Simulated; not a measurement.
# SnH4S4: single points with varied inputs, part 2 of 2

Gaussian basis; the settings change from run to run.

## 7. HF/def2-TZVPD

Set apart from the defaults: a point charge of 2.00 e beside it.

Input file in.yaml:

```yaml
crystal:
  periodic: [false, false, false]
  atoms:
    - {symbol: S, position_ang: [-0.407334, 1.979542, -1.303424]}
    - {symbol: Sn, position_ang: [0.248178, 0.135520, 0.073969]}
    - {symbol: S, position_ang: [2.624265, -0.057135, 0.191026]}
    - {symbol: S, position_ang: [-0.782577, -1.775338, -0.942363]}
    - {symbol: S, position_ang: [-0.406637, 0.399190, 2.358939]}
    - {symbol: H, position_ang: [-1.563257, 1.376586, -1.633654]}
    - {symbol: H, position_ang: [2.681473, -0.694457, -0.991382]}
    - {symbol: H, position_ang: [-0.775049, -2.462256, 0.213323]}
    - {symbol: H, position_ang: [-1.530664, 1.052148, 2.016466]}
basis:
  gaussian: {orbitals: def2-TZVPD, point_charges: [{charge: 2.00, position_ang: [6.165, 0.496, -0.443]}]}
hamiltonian: {xc: {name: HF}}
output: {forces: true}
```

Command:

```bash
> dft run in.yaml --threads 2 --pin off --events-out ev --progress --plain --max-ram 32768MiB --backend cuda --devices 0, --max-vram 18GiB
```

Standard output (excerpt; [...] marks lines left out):

```text
Functional definition: HF
  name "HF"
  cite "Fock, Z. Phys. 61, 126 (1930) doi:10.1007/BF01340294"
  parent pbe
[...]
2278 factors; their error is unknown
[...]
mean field -49144.97620921 eV, -1806.0445640271 hartree, gradient 1.8e-5 eV, S^2 0.000000; 0 other end points of the search recorded, 0 dependent functions left out
[...]
reference -49144.97620921 eV, -1806.0445640271 hartree; 45, 45 occupied and 231, 231 virtual orbitals, 2278 factors
Total energy: -49144.97620921 eV, -1806.0445640271 hartree
Atom 0 at    -0.407334     1.979542    -1.303424 Å, force    -0.008819    -0.330573     0.057199 eV/Å
Atom 1 at     0.248178     0.135520     0.073969 Å, force    -2.743723     0.647085    -0.090079 eV/Å
Atom 2 at     2.624265    -0.057135     0.191026 Å, force     4.013674    -0.263851    -0.908629 eV/Å
Atom 3 at    -0.782577    -1.775338    -0.942363 Å, force     0.640320    -0.010598     0.577458 eV/Å
Atom 4 at    -0.406637     0.399190     2.358939 Å, force     0.059672     0.053109    -0.193201 eV/Å
Atom 5 at    -1.563257     1.376586    -1.633654 Å, force     0.325336     0.196224     0.021115 eV/Å
Atom 6 at     2.681473    -0.694457    -0.991382 Å, force     0.134284     0.055615     0.326013 eV/Å
Atom 7 at    -0.775049    -2.462256     0.213323 Å, force    -0.102598     0.046291    -0.362535 eV/Å
Atom 8 at    -1.530664     1.052148     2.016466 Å, force     0.316982    -0.120953     0.080107 eV/Å
Dipole moment:    -2.738219    -0.376447     0.120565 e Å
```

Run time: 9.6 s. Hardware: 1 × H100 (card shared with other runs) with 2 threads of AMD EPYC 7R13, shared host; peak host memory 0.9 GiB.

Largest force 4.124 eV/Å, dipole 13.29 D.

## 8. wPBEh/x2c-TZVPPall

This run has charge +1, multiplicity 2, restricted open-shell orbitals.

in.yaml, as its differences from that of step 7:

```diff
@@ -13,4 +13,5 @@
 basis:
-  gaussian: {orbitals: def2-TZVPD, point_charges: [{charge: 2.00, position_ang: [6.165, 0.496, -0.443]}]}
-hamiltonian: {xc: {name: HF}}
-output: {forces: true}
+  gaussian: {orbitals: x2c-TZVPPall}
+total_charge: 1
+magnetization: {spin_polarized: false, initial_magnetization: 1}
+hamiltonian: {xc: {name: wPBEh}}
```

Same command.

Standard output (excerpt; [...] marks lines left out):

```text
Functional definition: wPBEh
  name "wPBEh"
  cite "Heyd, Scuseria & Ernzerhof, J. Chem. Phys. 118, 8207 (2003) doi:10.1063/1.1564060"
  cite "Krukau, Vydrov, Izmaylov & Scuseria, J. Chem. Phys. 125, 224106 (2006) doi:10.1063/1.2404663"
  cite "Heyd & Scuseria, J. Chem. Phys. 120, 7274 (2004) doi:10.1063/1.1668634"
  cite "Ernzerhof & Perdew, J. Chem. Phys. 109, 3313 (1998) doi:10.1063/1.476928"
  cite "Perdew, Burke & Ernzerhof, Phys. Rev. Lett. 77, 3865 (1996) doi:10.1103/PhysRevLett.77.3865"
  parent pbe
[...]
2132 factors; their error is unknown
119 factors; integrals over basis functions are off by at most 4.1e-7 eV
[...]
mean field -211571.99355725 eV, -7775.1273545812 hartree, gradient 3.2e-6 eV, S^2 0.750000; 20 other end points of the search recorded, 0 dependent functions left out
reference -211571.99360222 eV, -7775.1273562338 hartree; 59, 58 occupied and 225, 226 virtual orbitals, 2132 factors
Total energy: -211571.99360222 eV, -7775.1273562338 hartree
Relativity: scalar
```

Wall time 55 s (1 × H100 (card shared with other runs) with 2 threads of AMD EPYC 7R13, shared host); peak host memory 0.98 GiB.

## 9. PBE-QIDH/ANO-RCC-VTZP

Set apart from the defaults: atoms shaken by 0.15 Å, a grid of angular degree 47, the search for lower states set to off.

Input file in.yaml:

```yaml
crystal:
  periodic: [false, false, false]
  atoms:
    - {symbol: S, position_ang: [-0.351087, 1.959622, -1.164894]}
    - {symbol: Sn, position_ang: [0.122440, 0.565571, -0.142855]}
    - {symbol: S, position_ang: [2.380046, -0.135961, 0.228443]}
    - {symbol: S, position_ang: [-0.487358, -1.978831, -0.950272]}
    - {symbol: S, position_ang: [-0.404018, 0.389199, 2.305087]}
    - {symbol: H, position_ang: [-1.587998, 1.503282, -1.763552]}
    - {symbol: H, position_ang: [2.525485, -0.739469, -1.287752]}
    - {symbol: H, position_ang: [-1.119115, -2.628004, 0.124719]}
    - {symbol: H, position_ang: [-1.552930, 0.747229, 2.093932]}
basis:
  gaussian: {orbitals: ANO-RCC-VTZP, final_grid: {core_spheres: 20, valence_spheres: 16, degree: 47}}
hamiltonian: {xc: {name: PBE-QIDH}}
scf: {lower_state_search: off}
output: {forces: true}
```

Command:

```bash
> dft run in.yaml --threads 2 --pin off --events-out ev --progress --plain --max-ram 32768MiB --backend cpu
```

Standard output (excerpt; [...] marks lines left out):

```text
Functional definition: PBE-QIDH
  name "PBE-QIDH"
  cite "Brémond, Sancho-García, Pérez-Jiménez & Adamo, J. Chem. Phys. 141, 031101 (2014) doi:10.1063/1.4890314"
  cite "Perdew, Burke & Ernzerhof, Phys. Rev. Lett. 77, 3865 (1996) doi:10.1103/PhysRevLett.77.3865"
[...]
1738 factors; integrals over basis functions are off by at most 1.1e-3 eV
[...]
mean field -211532.51700543 eV, -7773.6766180596 hartree, gradient 6.0e-6 eV, S^2 0.000000; 0 other end points of the search recorded, 0 dependent functions left out
38 core orbitals not correlated: weight in the atoms' cores, before any rotation towards them, 1.000 or more for the frozen orbitals, at most 0.000 for the correlated occupied ones
reference -211532.51703023 eV, -7773.6766189713 hartree; 21, 21 occupied and 201, 201 virtual orbitals, 1738 factors
second order -38.55410899 eV of doubles, -0.00000000 eV of singles
[...]
Atom 0 at    -0.351087     1.959622    -1.164894 Å, force    -8.916323    19.953008   -16.226112 eV/Å
Atom 1 at     0.122440     0.565571    -0.142855 Å, force     6.787651   -23.647223    16.336001 eV/Å
Atom 2 at     2.380046    -0.135961     0.228443 Å, force     0.555107    -0.917165    -3.790161 eV/Å
Atom 3 at    -0.487358    -1.978831    -0.950272 Å, force    -0.617826     0.859759     1.019624 eV/Å
Atom 4 at    -0.404018     0.389199     2.305087 Å, force     4.069059    -0.961810    -0.517604 eV/Å
Atom 5 at    -1.587998     1.503282    -1.763552 Å, force     1.905430     0.687230     0.992219 eV/Å
Atom 6 at     2.525485    -0.739469    -1.287752 Å, force    -0.415621     1.503315     3.714768 eV/Å
Atom 7 at    -1.119115    -2.628004     0.124719 Å, force     0.757529     1.203704    -0.982245 eV/Å
Atom 8 at    -1.552930     0.747229     2.093932 Å, force    -4.125007     1.319181    -0.546491 eV/Å
Dipole moment:    -0.439528     0.728395    -0.491435 e Å
Checks for a lower state left out: starts, cluster_reference, orbital_swaps, neighbouring_geometries, increment
```

It took 2.2 min on 2 threads of AMD EPYC 7R13, shared host; peak memory 1.5 GiB.

Largest force 29.532 eV/Å, dipole 4.72 D.

## 10. wB97X-V/def2-mTZVP

Set apart from the defaults: multiplicity 3, coordinates scaled by 1.25.

Input file in.yaml:

```yaml
crystal:
  periodic: [false, false, false]
  atoms:
    - {symbol: S, position_ang: [-0.509167, 2.474428, -1.629280]}
    - {symbol: Sn, position_ang: [0.310223, 0.169400, 0.092461]}
    - {symbol: S, position_ang: [3.280332, -0.071418, 0.238783]}
    - {symbol: S, position_ang: [-0.978221, -2.219173, -1.177954]}
    - {symbol: S, position_ang: [-0.508296, 0.498988, 2.948673]}
    - {symbol: H, position_ang: [-1.954071, 1.720733, -2.042067]}
    - {symbol: H, position_ang: [3.351841, -0.868071, -1.239227]}
    - {symbol: H, position_ang: [-0.968811, -3.077819, 0.266653]}
    - {symbol: H, position_ang: [-1.913330, 1.315185, 2.520582]}
basis:
  gaussian: {orbitals: def2-mTZVP}
magnetization: {spin_polarized: true, initial_magnetization: 2}
hamiltonian: {xc: {name: wB97X-V}}
```

The command is unchanged.

Standard output (excerpt; [...] marks lines left out):

```text
Functional definition: wB97X-V
  name "wB97X-V"
  cite "Mardirossian & Head-Gordon, Phys. Chem. Chem. Phys. 16, 9904 (2014) doi:10.1039/C3CP54374A"
  cite "Becke, J. Chem. Phys. 107, 8554 (1997) doi:10.1063/1.475007"
  cite "Vydrov & Van Voorhis, J. Chem. Phys. 133, 244103 (2010) doi:10.1063/1.3521275"
[...]
      + integral(e_c_pw_opposite_spin*poly(b97_u_opposite, cos0, cos1)) + vv10(b, c)
1346 factors; integrals over basis functions are off by at most 5.2e-4 eV
385 factors; integrals over basis functions are off by at most 7.8e-6 eV
[...]
mean field -49225.87726338 eV, -1809.0176229311 hartree, gradient 1.1e-5 eV, S^2 2.112534; 6 other end points of the search recorded, 0 dependent functions left out
reference -49225.87726096 eV, -1809.0176228423 hartree; 46, 44 occupied and 90, 92 virtual orbitals, 1346 factors
Total energy: -49225.87726096 eV, -1809.0176228423 hartree
```

It took 37 s on 2 threads of AMD EPYC 7R13, shared host; peak memory 0.85 GiB.

⟨S²⟩ 2.113. The spin excess of 0.11 shows a contaminated determinant.

## 11. The runs in one table

| level | charge | multiplicity | geometry | functions | energy (eV) | time |
| --- | --- | --- | --- | --- | --- | --- |
| B2GP-PLYP/def2-TZVP | 0 | 1 | relaxed | 222 | -49216.820 | 13 s |
| B3LYP5/def2-TZVP | 1 | 2 | relaxed | 222 | -49228.336 | 1.9 min |
| B97M-V/def2-TZVPD | 0 | 1 | relaxed | 276 | -49232.156 | 7 s |
| B3LYP/def2-mTZVP | 0 | 1 | scaled | 136 | -49244.751 | 2.3 s |
| r2SCANh/def2-TZVPP | 0 | 1 | relaxed | 274 | -49347.202 | 7.5 s |
| HF/def2-TZVPD | 0 | 1 | relaxed, point charge | 276 | -49144.976 | 9.6 s |
| wPBEh/x2c-TZVPPall | 1 | 2 | relaxed | 284 | -211571.994 | 55 s |
| PBE-QIDH/ANO-RCC-VTZP | 0 | 1 | shaken | 260 | -211545.368 | 2.2 min |
| wB97X-V/def2-mTZVP | 0 | 3 | scaled | 136 | -49225.877 | 37 s |

## 12. Outcome

The summary covers parts 1 to 2.

```
                                         quantity                           value
                                             runs                               9
                                         quickest         B3LYP/def2-mTZVP, 2.3 s
                                          slowest  PBE-QIDH/ANO-RCC-VTZP, 2.2 min
spread of total energies, same state and geometry                        130.4 eV
```

PBE-QIDH/ANO-RCC-VTZP took 57 times as long as B3LYP/def2-mTZVP. The jobs differ in tasks and options as well as level. The totals spread over 130 eV; they can't be compared across methods or bases. Some of these runs are scalar-relativistic and others not, which shifts the totals of all-electron atoms past neon by eV; core potentials, where a basis has them, take the core out of the total altogether. At the PBE0-D4/def2-TZVP geometry and in the same state, runs without warnings or point charges leave forces up to 0.13 eV/Å (r2SCANh/def2-TZVPP), against 29.5 eV/Å where the atoms were moved.
